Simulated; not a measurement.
# Al2O3: one atom moved over a plane, part 3 of 3

The task, for Al2O3: map the energy of atom 1 (Al) over a plane.

DFT LDA, scalar-relativistic, plane waves, PAW. Earlier steps stand in the parts before.

## Step 20: p = 0.100, q = 0.000

input.yaml reads:

```yaml
crystal:
  lattice:
    - [1.4941055293, 0.8626222295, 5.7179742698]
    - [-1.4941055293, 0.8626222295, 5.7179742698]
    - [0.0, -1.7252444591, 5.7179742698]
  atoms:
    - { symbol: Al, position: [0.8443464671, 0.7970200388, 0.7796973638] }
    - { symbol: Al, position: [0.3066584394, 0.3066584394, 0.3066584394] }
    - { symbol: O, position: [0.9718615801, 0.9718615801, 0.9718615801] }
    - { symbol: O, position: [0.4178912124, 0.4178912124, 0.4178912124] }
    - { symbol: O, position: [0.1935664583, 0.1935664583, 0.1935664583] }
basis:
  ecutwfc: 420
kpoints:
  mp_grid: { grid: [12, 12, 12] }
hamiltonian:
  xc: lda
scf:
  occupations: { method: gaussian, width: 0.05 }
output:
  forces: true
  stress: true
  eigenvalues: true
```

Command:

```bash
$ dft run input.yaml --threads 2 --pin off --max-ram 5120MiB --backend cpu --events-out ev --progress --plain --runs-dir out
```

Standard output (excerpt; [...] marks lines left out):

```text
Warning: RAYON_NUM_THREADS=2 ignored (pool sized by the plan → 2); use --threads N
[...]
Pseudopotentials: kind: paw
Pseudopotential: Al, paw, valence charge 3, recommended cutoff 420 eV (normal), Al.paw
Pseudopotential: O, paw, valence charge 6, recommended cutoff 420 eV (normal), O.paw
Functional definition: SPW92
[...]
Crystal: 5 atoms, lattice volume = 44.218 Å³
Basis set: ecut = 420 eV, 817 PW (Γ), FFT grids on a1−a3, a2−a3, a3
[...]
  atom   5  O      0.20602550     0.30462803     0.08425864
[...]
--- Stress (GPa, compression-positive) ---
        0.584172       0.205483      -0.290871
        0.205483       0.971965       0.337330
       -0.290871       0.337330       0.566182
  P = ⅓ Tr σ = 0.7074 GPa (7.074 kbar)
--- Band table (eV; the first three rows and the last of 868) ---
  k-point 0: bands = ["-11.9888", "-10.1540", "-9.0006", "2.6000", "3.1710", "3.8013", "3.8046", "5.6799", "5.7332", "6.6695", "6.6917", "7.7317", "12.0903", "15.3446", "15.5355", "20.0768"]
[...]
```

Wall time 19 s (2 threads of Oxide Virtual Turin-like (Zen 5), shared host); peak memory 0.91 GiB.

## Step 21: At p = 0.100, q = 0.200

Changes to input.yaml since step 20:

```diff
@@ -6,3 +6,3 @@
   atoms:
-    - { symbol: Al, position: [0.8443464671, 0.7970200388, 0.7796973638] }
+    - { symbol: Al, position: [0.8560056078, 0.8086791795, 0.7913565045] }
     - { symbol: Al, position: [0.3066584394, 0.3066584394, 0.3066584394] }
```

Command:

```bash
$ dft run input.yaml --threads 2 --pin off --max-ram 5120MiB --backend cpu --events-out ev --progress --plain --runs-dir out
```

Standard output (excerpt; [...] marks lines left out):

```text
[...]
SCF converged after 6 iterations
Free energy (F): -2698.877648 eV
[...]
E sigma→0 (E₀):  -2698.877648 eV
Fermi energy:    9.940076 eV
[...]
--- Forces (eV/Å), atoms counted from 1 ---
  atom   1  Al    -0.57071848    -0.73482682    -4.21255350
  atom   2  Al     0.00712572     0.00888789     2.17889647
  atom   3  O      0.01136179     0.00889459    -0.97107355
[...]
--- Stress (GPa, compression-positive) ---
        4.427995      -1.558986       1.215292
       -1.558986       8.432209       1.857373
        1.215292       1.857372      -5.261760
  P = ⅓ Tr σ = 2.5328 GPa (25.328 kbar)
--- Band table (eV; the first three rows and the last of 868) ---
  k-point 0: bands = ["-12.3304", "-10.6534", "-8.2742", "2.2720", "3.3027", "3.5501", "3.5760", "4.5371", "4.8864", "7.6519", "7.7659", "7.8879", "11.9923", "14.9319", "16.0729", "19.6908"]
[...]
```

Wall time 19 s (2 threads of Oxide Virtual Turin-like (Zen 5), shared host); peak memory 0.91 GiB.

## Step 22: p = 0.200, q = -0.100

Changes to input.yaml since step 21:

```diff
@@ -6,3 +6,3 @@
   atoms:
-    - { symbol: Al, position: [0.8560056078, 0.8086791795, 0.7913565045] }
+    - { symbol: Al, position: [0.8758420739, 0.7811892174, 0.7465438674] }
     - { symbol: Al, position: [0.3066584394, 0.3066584394, 0.3066584394] }
```

Command:

```bash
$ dft run input.yaml --threads 2 --pin off --max-ram 5120MiB --backend cpu --events-out ev --progress --plain --runs-dir out
```

Standard output (excerpt; [...] marks lines left out):

```text
[...]
SCF converged after 6 iterations
Free energy (F): -2699.058334 eV
[...]
E sigma→0 (E₀):  -2699.058334 eV
Fermi energy:    9.842440 eV
[...]
--- Forces (eV/Å), atoms counted from 1 ---
  atom   1  Al    -1.50911947    -1.26499446     2.50039055
  atom   2  Al     0.02227057     0.02160456    -1.09259722
  atom   3  O     -0.00122605    -0.01146574     0.44354842
[...]
--- Stress (GPa, compression-positive) ---
        5.177194       3.103835      -3.607557
        3.103836       2.033997      -0.994756
       -3.607557      -0.994757       2.771055
  P = ⅓ Tr σ = 3.3274 GPa (33.274 kbar)
--- Band table (eV; the first three rows and the last of 868) ---
  k-point 0: bands = ["-12.0480", "-10.3348", "-8.8415", "2.4564", "3.2221", "3.7983", "3.8007", "5.1131", "5.5761", "6.7712", "7.2043", "7.7324", "11.9525", "15.2472", "15.6147", "20.1442"]
[...]
```

Run time: 15 s. Hardware: 2 threads of Oxide Virtual Turin-like (Zen 5), shared host; peak memory 0.91 GiB.

## Step 23: At p = 0.200, q = 0.100

Changes to input.yaml since step 22:

```diff
@@ -6,3 +6,3 @@
   atoms:
-    - { symbol: Al, position: [0.8758420739, 0.7811892174, 0.7465438674] }
+    - { symbol: Al, position: [0.8875012146, 0.7928483581, 0.7582030081] }
     - { symbol: Al, position: [0.3066584394, 0.3066584394, 0.3066584394] }
```

Command:

```bash
$ dft run input.yaml --threads 2 --pin off --max-ram 5120MiB --backend cpu --events-out ev --progress --plain --runs-dir out
```

Standard output (excerpt; [...] marks lines left out):

```text
[...]
SCF converged after 6 iterations
Free energy (F): -2699.078159 eV
[...]
E sigma→0 (E₀):  -2699.078159 eV
Fermi energy:    9.882901 eV
[...]
--- Forces (eV/Å), atoms counted from 1 ---
  atom   1  Al    -0.97551643    -1.33712783    -2.25633623
  atom   2  Al     0.01356437     0.01782208     1.09839866
  atom   3  O      0.01528628     0.00598458    -0.47051387
[...]
--- Stress (GPa, compression-positive) ---
        2.714256      -0.652280      -0.280206
       -0.652279       7.144306       2.302886
       -0.280206       2.302886       0.198925
  P = ⅓ Tr σ = 3.3525 GPa (33.525 kbar)
--- Band table (eV; the first three rows and the last of 868) ---
  k-point 0: bands = ["-12.1064", "-10.3542", "-8.7870", "2.4835", "3.1703", "3.7059", "3.7256", "4.9873", "5.5924", "6.9078", "7.2978", "7.7021", "12.0637", "15.0795", "15.7135", "19.9293"]
[...]
```

It took 21 s on 2 threads of Oxide Virtual Turin-like (Zen 5), shared host; peak memory 0.91 GiB.

## Step 24: Point p = -0.100, q = -0.100

Changes to input.yaml since step 23:

```diff
@@ -6,3 +6,3 @@
   atoms:
-    - { symbol: Al, position: [0.8875012146, 0.7928483581, 0.7582030081] }
+    - { symbol: Al, position: [0.7638665424, 0.8111929706, 0.8285156456] }
     - { symbol: Al, position: [0.3066584394, 0.3066584394, 0.3066584394] }
@@ -23 +23,5 @@
   eigenvalues: true
+  write_density: true
+  write_potential: true
+  elf: true
+  volumetric_format: npy
```

Command:

```bash
$ dft run input.yaml --threads 2 --pin off --max-ram 5120MiB --backend cpu --events-out ev --progress --plain --runs-dir out
```

Standard output (excerpt; [...] marks lines left out):

```text
[...]
SCF converged after 6 iterations
Free energy (F): -2699.199928 eV
[...]
E sigma→0 (E₀):  -2699.199928 eV
Fermi energy:    9.868112 eV
[...]
--- Forces (eV/Å), atoms counted from 1 ---
  atom   1  Al     0.52600764     0.58363381     2.23432857
  atom   2  Al    -0.01061626    -0.01075598    -1.09698936
  atom   3  O      0.00893215     0.00629411     0.44614503
[...]
--- Stress (GPa, compression-positive) ---
        0.362667      -0.290228      -0.194144
       -0.290228       1.751912       0.442591
       -0.194144       0.442591       0.915827
  P = ⅓ Tr σ = 1.0101 GPa (10.101 kbar)
--- Band table (eV; the first three rows and the last of 868) ---
  k-point 0: bands = ["-12.0340", "-10.3110", "-8.8067", "2.4793", "3.2683", "3.8060", "3.8083", "5.2254", "5.5067", "6.8950", "7.1041", "7.7581", "11.9781", "15.2954", "15.6673", "20.1340", "20.1647"]
[...]
```

Run time: 29 s. Hardware: 2 threads of Oxide Virtual Turin-like (Zen 5), shared host; peak memory 0.91 GiB.

Density in a lattice plane of the grid's cell (edges 2.99 and 2.99 Å, at 0.916 of the third edge), which holds Al and O.

Ten even steps from '0' (0.06 e/Å³) to '9' (7.34 e/Å³):
```
987531100000000001134689
987532100000000000123568
776532100000000000012346
444432100000000000001123
233221100000000000000012
111111100000000000000001
001110000000000000000000
000000000000000000000000
000000000000000000000000
000000000000000000000000
000000000000000000000000
000000000000000000000000
000000000000000000000000
000000000000000000000000
000000000000000001111111
110000000000000011122222
321100000000000011234443
542110000000000012345666
764211000000000011346788
986421000000000001246899
```
Columns run along the first of these edges and rows up along the second, over one cell in 24 and 20 even steps from the bottom left corner. Atoms in the plane (fractional): Al at (0.31, 0.31), O at (0.97, 0.97).

ELF in the same plane.

Ten even steps from '0' (0.00) to '9' (0.84):
```
357899986421124689998754
567899987531112468999876
777899987642111356889988
999999987642101135688999
999999987642100113467899
999999987642100001245789
899999887542100000123567
678888876432100000011235
344444443221100000001112
111111111110111111111111
000000000000012233332211
100000000000123455555432
421000000000124667777765
753100000000136788888887
986310000000136899999999
999741000000137899999999
999975200000137999999899
899998530000137899998777
689999852100136899998655
468999975310125799998643
```
Columns run along the first of these edges and rows up along the second, over one cell in 24 and 20 even steps from the bottom left corner. Atoms in the plane (fractional): Al at (0.31, 0.31), O at (0.97, 0.97).

Both are smooth fields of the valence electrons: close to the nuclei they are not physical.

Outside the cores ELF peaks at 0.87 on the O–Al line, 0.7 Å from O; 0.86 in the shell around O, 0.6 Å from O.

## Step 25: At p = -0.100, q = 0.100

Changes to input.yaml since step 24:

```diff
@@ -6,3 +6,3 @@
   atoms:
-    - { symbol: Al, position: [0.7638665424, 0.8111929706, 0.8285156456] }
+    - { symbol: Al, position: [0.7755256831, 0.8228521113, 0.8401747863] }
     - { symbol: Al, position: [0.3066584394, 0.3066584394, 0.3066584394] }
@@ -23,5 +23 @@
   eigenvalues: true
-  write_density: true
-  write_potential: true
-  elf: true
-  volumetric_format: npy
```

Command:

```bash
$ dft run input.yaml --threads 2 --pin off --max-ram 5120MiB --backend cpu --events-out ev --progress --plain --runs-dir out
```

Standard output (excerpt; [...] marks lines left out):

```text
[...]
SCF converged after 6 iterations
Free energy (F): -2699.195928 eV
[...]
E sigma→0 (E₀):  -2699.195928 eV
Fermi energy:    9.909172 eV
[...]
--- Forces (eV/Å), atoms counted from 1 ---
  atom   1  Al     0.71100262     0.62151287    -2.23214059
  atom   2  Al    -0.00986773    -0.00878853     1.09305500
  atom   3  O     -0.00047088    -0.00288694    -0.47177248
[...]
--- Stress (GPa, compression-positive) ---
        3.739468       1.516086      -1.761545
        1.516086       1.532843      -1.129270
       -1.761545      -1.129270      -1.508356
  P = ⅓ Tr σ = 1.2547 GPa (12.547 kbar)
--- Band table (eV; the first three rows and the last of 868) ---
  k-point 0: bands = ["-12.0947", "-10.3326", "-8.7511", "2.5039", "3.2098", "3.7182", "3.7278", "5.1728", "5.4510", "7.0060", "7.2251", "7.7264", "12.0920", "15.1237", "15.7730", "19.9113"]
[...]
```

Run time: 20 s. Hardware: 2 threads of Oxide Virtual Turin-like (Zen 5), shared host; peak memory 0.92 GiB.

## Step 26: Point p = 0.100, q = -0.100

Changes to input.yaml since step 25:

```diff
@@ -6,3 +6,3 @@
   atoms:
-    - { symbol: Al, position: [0.7755256831, 0.8228521113, 0.8401747863] }
+    - { symbol: Al, position: [0.8385168967, 0.7911904685, 0.7738677935] }
     - { symbol: Al, position: [0.3066584394, 0.3066584394, 0.3066584394] }
```

Command:

```bash
$ dft run input.yaml --threads 2 --pin off --max-ram 5120MiB --backend cpu --events-out ev --progress --plain --runs-dir out
```

Standard output (excerpt; [...] marks lines left out):

```text
[...]
SCF converged after 6 iterations
Free energy (F): -2699.197202 eV
[...]
E sigma→0 (E₀):  -2699.197202 eV
Fermi energy:    9.868073 eV
[...]
--- Forces (eV/Å), atoms counted from 1 ---
  atom   1  Al    -0.64202564    -0.58401402     2.26922678
  atom   2  Al     0.01090192     0.01075298    -1.09611485
  atom   3  O     -0.00363246    -0.00627230     0.44563984
[...]
--- Stress (GPa, compression-positive) ---
        1.789240       1.110648      -1.083808
        1.110649       0.376607      -0.446762
       -1.083808      -0.446762       0.931471
  P = ⅓ Tr σ = 1.0324 GPa (10.324 kbar)
--- Band table (eV; the first three rows and the last of 868) ---
  k-point 0: bands = ["-12.0341", "-10.3115", "-8.8063", "2.4788", "3.2680", "3.8064", "3.8081", "5.2377", "5.4949", "6.8885", "7.1099", "7.7583", "11.9779", "15.2943", "15.6687", "20.1400"]
[...]
```

Wall time 18 s (2 threads of Oxide Virtual Turin-like (Zen 5), shared host); peak memory 0.92 GiB.

## Step 27: p = 0.100, q = 0.100

Changes to input.yaml since step 26:

```diff
@@ -6,3 +6,3 @@
   atoms:
-    - { symbol: Al, position: [0.8385168967, 0.7911904685, 0.7738677935] }
+    - { symbol: Al, position: [0.8501760374, 0.8028496092, 0.7855269342] }
     - { symbol: Al, position: [0.3066584394, 0.3066584394, 0.3066584394] }
```

Command:

```bash
$ dft run input.yaml --threads 2 --pin off --max-ram 5120MiB --backend cpu --events-out ev --progress --plain --runs-dir out
```

Standard output (excerpt; [...] marks lines left out):

```text
Warning: RAYON_NUM_THREADS=2 ignored (pool sized by the plan → 2); use --threads N
[...]
[... 4 set-up lines as earlier in the session ...]
[...]
Crystal: 5 atoms, lattice volume = 44.218 Å³
Basis set: ecut = 420 eV, 817 PW (Γ), FFT grids on a1−a3, a2−a3, a3
[...]
  atom   5  O      0.32408129     0.46584342     0.94781198
[...]
--- Stress (GPa, compression-positive) ---
        1.502442      -0.678234       0.493330
       -0.678234       3.684494       1.125109
        0.493329       1.125109      -1.527657
  P = ⅓ Tr σ = 1.2198 GPa (12.198 kbar)
--- Band table (eV; the first three rows and the last of 868) ---
  k-point 0: bands = ["-12.0946", "-10.3321", "-8.7513", "2.5043", "3.2102", "3.7182", "3.7278", "5.1596", "5.4634", "7.0113", "7.2207", "7.7262", "12.0919", "15.1250", "15.7718", "19.9232"]
[...]
```

Wall time 21 s (2 threads of Oxide Virtual Turin-like (Zen 5), shared host); peak memory 0.9 GiB.

## Step 28: Results of the scan

Energy above the undisturbed cell in eV/cell; points alike by symmetry are filled in, and a dash was not computed:

```csv
p \ q,-0.200,-0.100,0.000,0.100,0.200
-0.200,0.609,0.269,0.169,0.307,0.671
-0.100,0.485,0.150,0.040,0.154,0.480
0.000,0.442,0.111,0.000,0.109,0.425
0.100,0.491,0.153,0.039,0.150,0.473
0.200,0.660,0.292,0.162,0.272,0.607
```

Pressure in GPa:

```csv
p \ q,-0.200,-0.100,0.000,0.100,0.200
-0.200,4.3,3.1,2.9,3.6,5.2
-0.100,2.1,1.0,0.7,1.3,2.6
0.000,1.4,0.3,0.0,0.5,1.8
0.100,2.2,1.0,0.7,1.2,2.5
0.200,4.7,3.3,2.9,3.4,4.7
```

Gap on the mesh in eV:

```csv
p \ q,-0.200,-0.100,0.000,0.100,0.200
-0.200,3.90,4.22,4.36,4.36,3.96
-0.100,3.95,4.22,4.36,4.37,4.09
0.000,3.96,4.22,4.36,4.37,4.21
0.100,3.94,4.22,4.36,4.37,4.10
0.200,3.84,4.22,4.36,4.36,4.00
```

## Step 29: Outcome

The summary covers parts 1 to 3.

```
                         quantity                                      value
                    highest point  0.671 eV/cell at (p, q) = (-0.200, 0.200)
lowest point away from the origin            0.039 eV/cell at (0.100, 0.000)
```

In words: The undisturbed cell is the lowest computed point. Read as harmonic, the points at ±0.100 Å give force constants of 7.95 eV/Å² along p and 21.98 eV/Å² along q: the atom moves more easily along p. The gap on the mesh runs from 3.84 to 4.37 eV over the map.
